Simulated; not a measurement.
# AlGaN2: element swaps in one structure

What happens to the structure of AlGaN2 under Ga → B, N → Sb? Each swap replaces an element on all its sites; cell and atoms are relaxed again.

Method: DFT LDA, scalar-relativistic, plane waves, PAW.

## 1. The structure to begin with

Symmetry: P3m1, No. 156, trigonal system. The conventional cell has a = 3.119 Å, b = 3.119 Å, c = 5.052 Å, α = 90.00°, β = 90.00°, γ = 120.00°. Al (site symmetry 3m) has 4 N at 1.88 to 1.89 Å as nearest neighbours. Around Ga (site symmetry 3m) lie 4 N at 1.92 to 1.94 Å. N (site symmetry 3m) is surrounded by 3 Al at 1.89 Å and 1 Ga at 1.94 Å. Around N (site symmetry 3m) lie 1 Al at 1.88 Å and 3 Ga at 1.92 Å.

As a file:

```cif
data_structure
_symmetry_space_group_name_H-M 'P3m1'
_symmetry_Int_Tables_number 156
_cell_length_a 3.1194
_cell_length_b 3.1194
_cell_length_c 5.0521
_cell_angle_alpha 90.000
_cell_angle_beta 90.000
_cell_angle_gamma 120.000
_cell_volume 42.57
loop_
_atom_site_label
_atom_site_type_symbol
_atom_site_symmetry_multiplicity
_atom_site_Wyckoff_symbol
_atom_site_fract_x
_atom_site_fract_y
_atom_site_fract_z
_atom_site_occupancy
Al1 Al 1 a 0.00000 0.00000 0.99952 1
Ga1 Ga 1 c 0.66667 0.33333 0.49720 1
N1 N 1 c 0.66667 0.33333 0.11284 1
N2 N 1 a 0.00000 0.00000 0.62684 1
```

It goes back to an entry of the Materials Project, which need not be the stable form.

It is the result of an earlier relaxation at this level (volume 10.64 Å³/atom; gap on the mesh: 3.09 eV).

## 2. The substitution Ga → B, N → Sb

AlBSb2 starts from the relaxed positions of AlGaN2, with all lengths scaled by 1.159, a guess from tabulated radii.

## 3. Quick check of gap, pressure and forces (AlBSb2)

The input, input.yaml:

```yaml
crystal:
  lattice:
    - [3.614205161, 0.0, 0.0]
    - [-1.8071025805, 3.1299934839, 0.0]
    - [0.0, 0.0, 5.8534615812]
  atoms:
    - { symbol: Al, position: [0.0, 0.0, 0.9995151811] }
    - { symbol: B, position: [0.6666666667, 0.3333333333, 0.4972036879] }
    - { symbol: Sb, position: [0.6666666667, 0.3333333333, 0.1128430026] }
    - { symbol: Sb, position: [0.0, 0.0, 0.6268381384] }
basis:
  ecutwfc: 420
kpoints:
  mp_grid: { grid: [6, 6, 4] }
hamiltonian:
  xc: lda
scf:
  occupations: { method: gaussian, width: 0.1 }
output:
  forces: true
  stress: true
  eigenvalues: true
```

On the command line:

```bash
> dft run input.yaml --threads 1 --pin off --max-ram 2560MiB --backend cpu --events-out ev --progress --plain --runs-dir out
```

Log, cut to the lines that bear on the results:

```text
Warning: RAYON_NUM_THREADS=1 ignored (pool sized by the plan → 1); use --threads N
[...]
Pseudopotentials: kind: paw
Pseudopotential: Al, paw, valence charge 3, recommended cutoff 420 eV (normal), Al.paw
Pseudopotential: B, paw, valence charge 3, recommended cutoff 420 eV (normal), B.paw
Pseudopotential: Sb, paw, valence charge 15, recommended cutoff 420 eV (normal), Sb.paw
Functional definition: SPW92
[...]
Crystal: 4 atoms, lattice volume = 66.217 Å³
Basis set: ecut = 420 eV, 1303 PW (Γ)
Bands: 22, of which v1, the nominal top of the filled ones, is band 18 counted from 1 (17 counted from 0)
Symmetry: 6 space group operations
Space group: P3m1 (ITA 156), of the structure as read, at distance tolerance 4.0e-5 Å
k-points: 24 of 144 (time reversal used)
[...]
SCF iter   1: F=—  HF=-13328.636886 eV  |F-HF|=—  |Δ(HF+E_count)|=         —  Δρ=9.43e-3  dr2=3.96e-2  ethr=1.77e-3  ⟨swp⟩=6.3  Hψ=2693  notcnv=0
[...]
SCF iter   7: F=-13328.622837 eV  HF=-13328.622837 eV  |F-HF|=7.41e-9  |Δ(HF+E_count)|=   1.32e-8  Δρ=3.33e-6  dr2=1.00e-8  ethr=2.78e-10  ⟨swp⟩=6.4  Hψ=2251  notcnv=0
[...]
SCF converged after 7 iterations
Free energy (F): -13328.622837 eV
[...]
E sigma→0 (E₀):  -13328.621717 eV
Entropy (-TS):   -0.002240 eV (-0.560 meV/atom)
Fermi energy:    13.132758 eV
[...]
--- Forces (eV/Å), atoms counted from 1 ---
  atom   1  Al     0.00000000     0.00000000     1.11023282
  atom   2  B      0.00000000    -0.00000000    -0.40540507
  atom   3  Sb     0.00000000     0.00000000     5.92154349
  atom   4  Sb    -0.00000000     0.00000000    -6.62637190
[...]
--- Stress (GPa, compression-positive) ---
       52.358510       0.000000       0.000000
        0.000000      52.358510       0.000000
        0.000000       0.000000      55.906389
  P = ⅓ Tr σ = 53.5411 GPa (535.411 kbar)
--- Band table (eV; the first three rows and the last of 24) ---
  k-point 0: bands = ["-16.5651", "-16.5148", "-16.5148", "-16.4540", "-16.4540", "-16.4251", "-16.4104", "-16.4104", "-16.3635", "-16.3635", "-1.9536", "1.1104", "4.2304", "10.9753", "10.9753", "12.9163", "13.2154", "13.2154", "14.5675", "15.1946", "15.1946", "15.9413"]
[...]
```

Wall time 3.1 s (1 thread of Oxide Virtual Turin-like (Zen 5), shared host); peak memory 0.38 GiB.

Read-out: pressure 53.5 GPa, largest force 6.63 eV/Å, gap on this mesh none (metal). Stress or forces are large, so a loose relaxation on a coarse mesh comes first.

## 4. A loose first relaxation (AlBSb2)

input.yaml, as its differences from that of step 3:

```diff
@@ -22 +22,6 @@
   eigenvalues: true
+relax:
+  adjacent_minimum: "off"
+  f_tol: 0.05
+  max_steps: 60
+  cell: { stress_tol: 0.5 }
```

On the command line:

```bash
> dft run input.yaml --threads 1 --pin off --max-ram 2560MiB --backend cpu --events-out ev --progress --plain --runs-dir out
```

Log:

```text
Warning: RAYON_NUM_THREADS=1 ignored (pool sized by the plan → 1); use --threads N
Engine: dft, x86_64-unknown-linux-gnu
[... 5 set-up lines as earlier in the session ...]
  exchange = slater_x
  correlation = pw_c
Crystal: 4 atoms, lattice volume = 66.217 Å³
Basis set: ecut = 420 eV, 1303 PW (Γ)
Bands: 22, of which v1, the nominal top of the filled ones, is band 18 counted from 1 (17 counted from 0)
[... 2 set-up lines as earlier in the session ...]
k-points: 24 of 144 (time reversal used)
Non-local potential: Al, projectors of the file, l = 0: 2, l = 1: 2, l = 2: 1
Non-local potential: B, projectors of the file, l = 0: 2, l = 1: 2, l = 2: 1
Non-local potential: Sb, projectors of the file, l = 0: 2, l = 1: 2, l = 2: 2, l = 3: 2
PAW form: soft (Blöchl's): semilocal exchange-correlation on the pseudo side does not see the compensation charge
PAW frozen core: Al, regenerated for the run's functional, and the local potential with it (the file was generated under x = pbe(κ = 0.804, μ = 0.2195149727645171), c = pbe(β = 0.06672455060314922))
PAW frozen core: B, regenerated for the run's functional, and the local potential with it (the file was generated under x = pbe(κ = 0.804, μ = 0.2195149727645171), c = pbe(β = 0.06672455060314922))
PAW frozen core: Sb, regenerated for the run's functional, and the local potential with it (the file was generated under x = pbe(κ = 0.804, μ = 0.2195149727645171), c = pbe(β = 0.06672455060314922))
PAW one-centre angular grid: Al, 110 points (default); XC on 64 Gauss nodes
PAW one-centre angular grid: B, 110 points (default); XC on 64 Gauss nodes
PAW one-centre angular grid: Sb, 590 points (default); XC on 64 Gauss nodes
Initial density: superposition of atomic densities (neutral atoms: chi_scale 0, normalization atom), corrected by the library's trained network
Initial wavefunctions: pseudopotential atomic-orbital guess
Functional: x = slater, c = lda
SCF iter   1: F=—  HF=-13328.636886 eV  |F-HF|=—  |Δ(HF+E_count)|=         —  Δρ=9.43e-3  dr2=3.96e-2  ethr=1.77e-3  ⟨swp⟩=6.3  Hψ=2693  notcnv=0
preconditioner: auto → Resta (q_TF=auto, 2.465 Å⁻¹)  ε∞=4.8  [insulator: Δε(μ)=0.224 eV  Ē_g=9.320 eV  σ=0.100 eV  W_gap=0.59  n_scr=22 (ndim 8)  ℏωp=18.3 eV  f_vac=0.002  D(μ)=0.45/eV (n_scr^D=2)  ε∞_Penn≈4.8]
SCF iter   2: F=—  HF=-13328.626207 eV  |F-HF|=—  |Δ(HF+E_count)|=   1.07e-2  Δρ=4.58e-3  dr2=9.37e-3  ethr=1.10e-4  ⟨swp⟩=1.2  Hψ=740  notcnv=0
SCF iter   3: F=—  HF=-13328.622905 eV  |F-HF|=—  |Δ(HF+E_count)|=   3.30e-3  Δρ=4.63e-4  dr2=2.27e-4  ethr=2.60e-5  ⟨swp⟩=2.8  Hψ=942  notcnv=0
SCF iter   4: F=—  HF=-13328.622841 eV  |F-HF|=—  |Δ(HF+E_count)|=   6.40e-5  Δρ=1.22e-4  dr2=1.63e-5  ethr=6.31e-7  ⟨swp⟩=2.0  Hψ=738  notcnv=0
SCF iter   5: F=—  HF=-13328.622837 eV  |F-HF|=—  |Δ(HF+E_count)|=   3.70e-6  Δρ=4.45e-5  dr2=1.62e-6  ethr=4.52e-8  ⟨swp⟩=2.0  Hψ=927  notcnv=0
SCF iter   6: F=—  HF=-13328.622837 eV  |F-HF|=—  |Δ(HF+E_count)|=   1.65e-7  Δρ=1.00e-5  dr2=1.17e-7  ethr=4.51e-9  ⟨swp⟩=2.5  Hψ=828  notcnv=0
SCF iter   7: F=-13328.622837 eV  HF=-13328.622837 eV  |F-HF|=7.40e-9  |Δ(HF+E_count)|=   1.33e-8  Δρ=3.33e-6  dr2=9.99e-9  ethr=2.78e-10  ⟨swp⟩=6.4  Hψ=2253  notcnv=0
SCF 1 converged in 7 iterations: F = -13328.622837 eV  dr2 = 9.99e-9
relax step   1: F+E_penalty+E_count = -13328.62283712 eV  Δ(F+E_penalty+E_count) = +0.000e0 eV  max|allowed force component| = 6.626e0 eV/Å  Δτ_max = 0.0000 Å  P = +53.541 GPa  Ω = 66.217 Å³  (7 SCF iters, dr2 threshold 1.00e-7 eV, accepted)
Crystal: 4 atoms, lattice volume = 76.483 Å³
Basis set: ecut = 420 eV, 1485 PW (Γ)
Initial density: handed on by an earlier stage of this run
Initial wavefunctions: those handed on with the density
iter 1 solved again at ethr=6.55e-4 eV; its pass at ethr=3.10e-3 eV (dr2=2.36e-1 eV) is discarded
SCF iter   1: F=—  HF=-13332.089259 eV  |F-HF|=—  |Δ(HF+E_count)|=         —  Δρ=1.64e-2  dr2=2.40e-1  ethr=6.55e-4  ⟨swp⟩=1.0  Hψ=3766  notcnv=0
preconditioner: auto → Resta (q_TF=auto, 2.406 Å⁻¹)  ε∞=4.8  [insulator: Δε(μ)=0.222 eV  Ē_g=8.685 eV  σ=0.100 eV  W_gap=0.57  n_scr=22 (ndim 8)  ℏωp=17.0 eV  f_vac=0.016  D(μ)=0.42/eV (n_scr^D=0)  ε∞_Penn≈4.8]
SCF iter   2: F=—  HF=-13332.015365 eV  |F-HF|=—  |Δ(HF+E_count)|=   7.39e-2  Δρ=7.97e-3  dr2=4.94e-2  ethr=6.55e-4  ⟨swp⟩=2.2  Hψ=735  notcnv=0
SCF iter   3: F=—  HF=-13332.001122 eV  |F-HF|=—  |Δ(HF+E_count)|=   1.42e-2  Δρ=1.81e-3  dr2=3.19e-3  ethr=1.37e-4  ⟨swp⟩=2.0  Hψ=684  notcnv=0
SCF iter   4: F=—  HF=-13332.000999 eV  |F-HF|=—  |Δ(HF+E_count)|=   1.23e-4  Δρ=4.34e-4  dr2=2.21e-4  ethr=8.86e-6  ⟨swp⟩=2.3  Hψ=701  notcnv=0
SCF iter   5: F=—  HF=-13332.001011 eV  |F-HF|=—  |Δ(HF+E_count)|=   1.20e-5  Δρ=1.08e-4  dr2=1.20e-5  ethr=6.14e-7  ⟨swp⟩=2.2  Hψ=732  notcnv=0
SCF iter   6: F=—  HF=-13332.001012 eV  |F-HF|=—  |Δ(HF+E_count)|=   1.36e-6  Δρ=3.43e-5  dr2=1.37e-6  ethr=3.33e-8  ⟨swp⟩=2.0  Hψ=719  notcnv=0
SCF iter   7: F=-13332.001012 eV  HF=-13332.001012 eV  |F-HF|=8.37e-9  |Δ(HF+E_count)|=   2.41e-7  Δρ=7.59e-6  dr2=6.35e-8  ethr=1.11e-9  ⟨swp⟩=7.2  Hψ=2444  notcnv=0
SCF 2 converged in 7 iterations: F = -13332.001012 eV  dr2 = 6.35e-8
relax step   2: F+E_penalty+E_count = -13332.00101197 eV  Δ(F+E_penalty+E_count) = -3.378e0 eV  max|allowed force component| = 1.663e0 eV/Å  Δτ_max = 0.1626 Å  P = +20.010 GPa  Ω = 76.483 Å³  energy of the carried Pulay correction = -5.882e-3 eV  (7 SCF iters, dr2 threshold 4.00e-7 eV, accepted)
Crystal: 4 atoms, lattice volume = 82.346 Å³
Basis set: ecut = 420 eV, 1641 PW (Γ)
iter 1 solved again at ethr=1.60e-4 eV; its pass at ethr=3.10e-3 eV (dr2=5.76e-2 eV) is discarded
SCF iter   1: F=—  HF=-13332.704516 eV  |F-HF|=—  |Δ(HF+E_count)|=         —  Δρ=6.85e-3  dr2=5.81e-2  ethr=1.60e-4  ⟨swp⟩=1.0  Hψ=3629  notcnv=0
preconditioner: auto → Resta (q_TF=auto, 2.377 Å⁻¹)  ε∞=4.9  [insulator: Δε(μ)=0.151 eV  Ē_g=8.321 eV  σ=0.100 eV  W_gap=0.63  n_scr=22 (ndim 8)  ℏωp=16.4 eV  f_vac=0.008  D(μ)=0.62/eV (n_scr^D=2)  ε∞_Penn≈4.9]
SCF iter   2: F=—  HF=-13332.687796 eV  |F-HF|=—  |Δ(HF+E_count)|=   1.67e-2  Δρ=3.17e-3  dr2=1.17e-2  ethr=1.60e-4  ⟨swp⟩=2.0  Hψ=633  notcnv=0
SCF iter   3: F=—  HF=-13332.684401 eV  |F-HF|=—  |Δ(HF+E_count)|=   3.40e-3  Δρ=8.57e-4  dr2=9.59e-4  ethr=3.24e-5  ⟨swp⟩=2.0  Hψ=647  notcnv=0
SCF iter   4: F=—  HF=-13332.684261 eV  |F-HF|=—  |Δ(HF+E_count)|=   1.40e-4  Δρ=2.23e-4  dr2=6.94e-5  ethr=2.66e-6  ⟨swp⟩=2.2  Hψ=673  notcnv=0
SCF iter   5: F=—  HF=-13332.684266 eV  |F-HF|=—  |Δ(HF+E_count)|=   4.83e-6  Δρ=6.28e-5  dr2=3.64e-6  ethr=1.93e-7  ⟨swp⟩=2.3  Hψ=802  notcnv=0
SCF iter   6: F=-13332.684267 eV  HF=-13332.684267 eV  |F-HF|=1.47e-7  |Δ(HF+E_count)|=   6.89e-7  Δρ=1.90e-5  dr2=3.01e-7  ethr=1.11e-9  ⟨swp⟩=7.0  Hψ=2639  notcnv=0
SCF 3 converged in 6 iterations: F = -13332.684267 eV  dr2 = 3.01e-7
relax step   3: F+E_penalty+E_count = -13332.68426675 eV  Δ(F+E_penalty+E_count) = -6.833e-1 eV  max|allowed force component| = 5.697e-1 eV/Å  Δτ_max = 0.0622 Å  P = +9.072 GPa  Ω = 82.346 Å³  energy of the carried Pulay correction = -8.880e-3 eV  (6 SCF iters, dr2 threshold 4.00e-7 eV, accepted)
[... from here on, the SCF cycles and remarks between the steps are left out ...]
relax step   4: F+E_penalty+E_count = -13332.89594771 eV  Δ(F+E_penalty+E_count) = -2.117e-1 eV  max|allowed force component| = 3.452e-1 eV/Å  Δτ_max = 0.0462 Å  P = +1.770 GPa  Ω = 87.769 Å³  energy of the carried Pulay correction = -1.145e-2 eV  (8 SCF iters, dr2 threshold 4.00e-7 eV, accepted)
relax step   5: F+E_penalty+E_count = -13332.91113985 eV  Δ(F+E_penalty+E_count) = -1.519e-2 eV  max|allowed force component| = 2.042e-1 eV/Å  Δτ_max = 0.0118 Å  P = +0.368 GPa  Ω = 89.390 Å³  energy of the carried Pulay correction = -1.219e-2 eV  (6 SCF iters, dr2 threshold 4.00e-7 eV, accepted)
relax step   6: F+E_penalty+E_count = -13332.91342014 eV  Δ(F+E_penalty+E_count) = -2.280e-3 eV  max|allowed force component| = 7.331e-2 eV/Å  Δτ_max = 0.0121 Å  P = +0.011 GPa  Ω = 89.850 Å³  energy of the carried Pulay correction = -1.239e-2 eV  (5 SCF iters, dr2 threshold 4.00e-7 eV, accepted)
relax step   7: F+E_penalty+E_count = -13332.91383033 eV  Δ(F+E_penalty+E_count) = -4.102e-4 eV  max|allowed force component| = 5.964e-3 eV/Å  Δτ_max = 0.0032 Å  P = +0.021 GPa  Ω = 89.876 Å³  energy of the carried Pulay correction = -1.241e-2 eV  (4 SCF iters, dr2 threshold 3.36e-7 eV, accepted)
relax step   8: F+E_penalty+E_count = -13332.95720517 eV  Δ(F+E_penalty+E_count) = -4.337e-2 eV  max|allowed force component| = 1.301e-2 eV/Å  Δτ_max = 0.0000 Å  P = +0.660 GPa  Ω = 89.876 Å³  stress off target by 1.00e0 GPa  SCF on the basis re-selected at this cell (its energy is not comparable with the rows above)  (6 SCF iters)
relax step   9: F+E_penalty+E_count = -13332.95856661 eV  Δ(F+E_penalty+E_count) = -1.361e-3 eV  max|allowed force component| = 5.770e-2 eV/Å  Δτ_max = 0.0046 Å  P = +0.028 GPa  Ω = 90.597 Å³  energy of the carried Pulay correction = -2.906e-4 eV  (6 SCF iters, dr2 threshold 4.00e-7 eV, accepted)
relax step  10: F+E_penalty+E_count = -13332.95879074 eV  Δ(F+E_penalty+E_count) = -2.241e-4 eV  max|allowed force component| = 9.369e-4 eV/Å  Δτ_max = 0.0035 Å  P = +0.004 GPa  Ω = 90.629 Å³  energy of the carried Pulay correction = -3.029e-4 eV  (5 SCF iters, dr2 threshold 2.08e-7 eV, accepted)
iter 1 solved again at ethr=6.13e-7 eV; its pass at ethr=3.10e-3 eV (dr2=2.21e-4 eV) is discarded
SCF iter   1: F=—  HF=-13332.959091 eV  |F-HF|=—  |Δ(HF+E_count)|=         —  Δρ=1.18e-5  dr2=3.62e-8  ethr=6.13e-7  ⟨swp⟩=2.9  Hψ=3921  notcnv=0
eigensolver tolerance schedule: the retry pair's looser diagonalisation over-reported the residual by 6096.16 of it (diagonalisation noise at an unbounded share of the residual, at the tolerance the schedule requests for it); recorded, not acted on — ethr = c·dr2/N_el stays at c = 1.0e-1
preconditioner: auto → Kerker (q_TF=auto, 2.339 Å⁻¹)  [metal: Δε(μ)=0.030 eV  Ē_g=7.865 eV  σ=0.100 eV  W_gap=0.17  n_scr=22 (ndim 8)  ℏωp=15.6 eV  f_vac=0.005  D(μ)=0.85/eV (n_scr^D=2)]
SCF iter   2: F=—  HF=-13332.959092 eV  |F-HF|=—  |Δ(HF+E_count)|=   1.66e-6  Δρ=5.95e-6  dr2=1.65e-8  ethr=1.00e-10  ⟨swp⟩=3.6  Hψ=1142  notcnv=0
SCF iter   3: F=—  HF=-13332.959092 eV  |F-HF|=—  |Δ(HF+E_count)|=   3.79e-9  Δρ=3.01e-6  dr2=6.54e-9  ethr=4.59e-11  ⟨swp⟩=2.2  Hψ=661  notcnv=0
SCF iter   4: F=-13332.959092 eV  HF=-13332.959092 eV  |F-HF|=7.02e-10  |Δ(HF+E_count)|=   1.30e-9  Δρ=5.45e-7  dr2=1.13e-9  ethr=1.11e-11  ⟨swp⟩=5.9  Hψ=2077  notcnv=0
SCF 11 converged in 4 iterations: F = -13332.959092 eV  dr2 = 1.13e-9
relax step  11: F+E_penalty+E_count = -13332.95909233 eV  Δ(F+E_penalty+E_count) = -3.016e-4 eV  max|allowed force component| = 1.012e-3 eV/Å  Δτ_max = 0.0000 Å  P = +0.002 GPa  Ω = 90.629 Å³  stress off target by 4.37e-3 GPa  SCF on the basis re-selected at this cell (its energy is not comparable with the rows above)  (4 SCF iters)
basis re-selected at this cell: Δ(F+E_penalty+E_count) = -3.016e-4 eV, ΔP = -0.002 GPa vs the last step (what re-selecting the basis moved, of the pressure what is left beyond the Pulay correction that the steps carried, after the strain that the cell walked since its last selection, with what the two solves' SCF thresholds leave and, on support functions, any second-order correction that the steps lacked; it is no measure of the basis error at this ecutwfc). The dense FFT grid was sized anew with the basis: this SCF ran on 27×27×48 points, the steps before it on 27×27×45, so part of this shift can come from that change (see relax.cell in the input reference). This SCF's stress stands 4.37e-3 GPa from its target on what of the cell is left free (relax.cell.stress_tol is 5.00e-1 GPa) and its largest allowed force component is 1.01e-3 eV/Å (relax.f_tol is 5.00e-2 eV/Å): within both
SCF converged after 4 iterations
Free energy (F): -13332.959092 eV
Harris-Foulkes:  -13332.959092 eV  (|F-HF|=7.02e-10)
Internal energy: -13332.954834 eV  (E = F + TS)
E sigma→0 (E₀):  -13332.956963 eV
Entropy (-TS):   -0.004258 eV (-1.065 meV/atom)
Fermi energy:    8.699776 eV
--- Per-component energies (eV) ---
  E_band       = -362.392920
  E_kinetic    = 486.847708
  E_local      = -3629.881273  (includes V_loc(G=0)·N_el)
  E_nonlocal   = 760.442723
  E_hartree    = 1643.478918
  E_xc         = -345.918892
  E_vxc        = -260.706807  (∫ρ·V_xc dr)
  E_paw        = -9373.791790  (= ΣΔE_a)
  E_vpaw       = -1006.053866  (= ΣTr[D̂ρ^β])
  E_aug_tail   = -0.000011  (compensation charges beyond the density's cutoff)
  E_ewald      = -2875.351415
  E_core_change = 1.219198  (= ΣΔE_core)
  E_smearing   = -0.004258  (= −TS)
  E_closure    = 0.000000  (closes the sum)
  Σ components = -13332.959092   (vs F -13332.959092, Δ=0.00e0)
--- Forces (eV/Å), atoms counted from 1 ---
  atom   1  Al     0.00000000    -0.00000000     0.00002624
  atom   2  B      0.00000000     0.00000000    -0.00101360
  atom   3  Sb    -0.00000000     0.00000000     0.00067042
  atom   4  Sb    -0.00000000    -0.00000000     0.00031033
  max |Σ_I F_I| component: 6.61e-6 eV/Å
--- Stress (GPa, compression-positive) ---
        0.004365      -0.000000       0.000000
       -0.000000       0.004365       0.000000
        0.000000       0.000000      -0.001291
  P = ⅓ Tr σ = 0.0025 GPa (0.025 kbar)
--- Band table (eV; the first three rows and the last of 24) ---
  k-point 0: bands = ["-20.8808", "-20.8692", "-20.8692", "-20.8496", "-20.8496", "-20.1779", "-20.1562", "-20.1562", "-20.1176", "-20.1176", "-4.2148", "-2.1475", "1.2645", "6.6458", "6.6458", "7.8063", "8.5930", "8.8883", "8.8883", "10.1136", "10.7677", "10.7677"]
  k-point 1: bands = ["-20.8808", "-20.8692", "-20.8692", "-20.8496", "-20.8496", "-20.1779", "-20.1562", "-20.1562", "-20.1175", "-20.1175", "-4.0855", "-2.5341", "2.0436", "6.1423", "6.7057", "6.7057", "8.6826", "8.6826", "8.8345", "10.9750", "11.0138", "11.0138"]
  k-point 2: bands = ["-20.8808", "-20.8692", "-20.8692", "-20.8496", "-20.8496", "-20.1779", "-20.1563", "-20.1563", "-20.1175", "-20.1175", "-3.8949", "-2.9284", "3.3822", "4.4065", "6.7737", "6.7737", "8.4923", "8.4923", "8.9173", "10.9689", "11.2989", "11.2989"]
  k-point 23: bands = ["-20.8709", "-20.8673", "-20.8637", "-20.8490", "-20.8476", "-20.1686", "-20.1593", "-20.1570", "-20.1120", "-20.1109", "-1.4666", "-1.4512", "1.1129", "2.2992", "3.4387", "4.4836", "5.7558", "6.5477", "9.8233", "10.0293", "11.1966", "12.4174"]
--- Relaxed structure (9 steps of the walk, 9 accepted, 2 SCFs on fresh bases) ---
  F+E_penalty+E_count = -13332.95909233 eV   max|allowed force component| = 1.012e-3 eV/Å   (the final SCF, on the basis selected at the relaxed cell)
  cell:  # Å, volume = 90.6285 Å³
    - [3.939792110104741, 2.523451952412744e-33, 6.47039139450609e-17]
    - [-1.9698960550523705, 3.411960052980204, -3.235195697253045e-17]
    - [1.0479257749905636e-16, -7.77906051066795e-34, 6.741981865093116]
  atoms:
    - { symbol: Al, position: [-3.828172399140572e-17, -1.884400234380929e-33, 0.9888847891419821] }
    - { symbol: B, position: [0.6666666666666666, 0.3333333333333333, 0.4937871688900143] }
    - { symbol: Sb, position: [0.6666666666666666, 0.3333333333333333, 0.1574354086906645] }
    - { symbol: Sb, position: [-4.0668993778723017e-17, -1.310106829617217e-33, 0.5962926432773393] }
```

Run time: 44 s. Hardware: 1 thread of Oxide Virtual Turin-like (Zen 5), shared host; peak memory 0.41 GiB.

Step by step:

```
step  E - E(step 1) (eV/cell)  largest force component (eV/Å)  pressure (GPa)  volume (Å³)
   1                   0.0000                          6.6264           53.54        66.22
   2                  -3.3782                          1.6629           20.01        76.48
   3                  -4.0614                          0.5697            9.07        82.35
   4                  -4.2731                          0.3452            1.77        87.77
   5                  -4.2883                          0.2042            0.37        89.39
   6                  -4.2906                          0.0733            0.01        89.85
   7                  -4.2910                          0.0060            0.02        89.88
   8                  -4.3344                          0.0130            0.66        89.88
   9                  -4.3357                          0.0577            0.03        90.60
  10                  -4.3360                          0.0009            0.00        90.63
  11                  -4.3363                          0.0010            0.00        90.63
```

Step 1 is the start. Steps 8, 11 each repeat the geometry before them on a plane-wave basis chosen anew, so the energy can jump there without any move.

|  | before | after | change |
| --- | --- | --- | --- |
| a (Å) | 3.614 | 3.940 | +9.0 % |
| b (Å) | 3.614 | 3.940 | +9.0 % |
| c (Å) | 5.853 | 6.742 | +15.2 % |
| volume (Å³/atom) | 16.55 | 22.66 | +36.9 % |
| shortest distance (Å) | 2.181 | 2.268 | +4.0 % |
| space group (0.01 Å) | P3m1 | P3m1 | same |

Forces and stress were held to the start's 6 operations: a distortion of lower symmetry was not tested.

(Continued in part 2 of 2.)
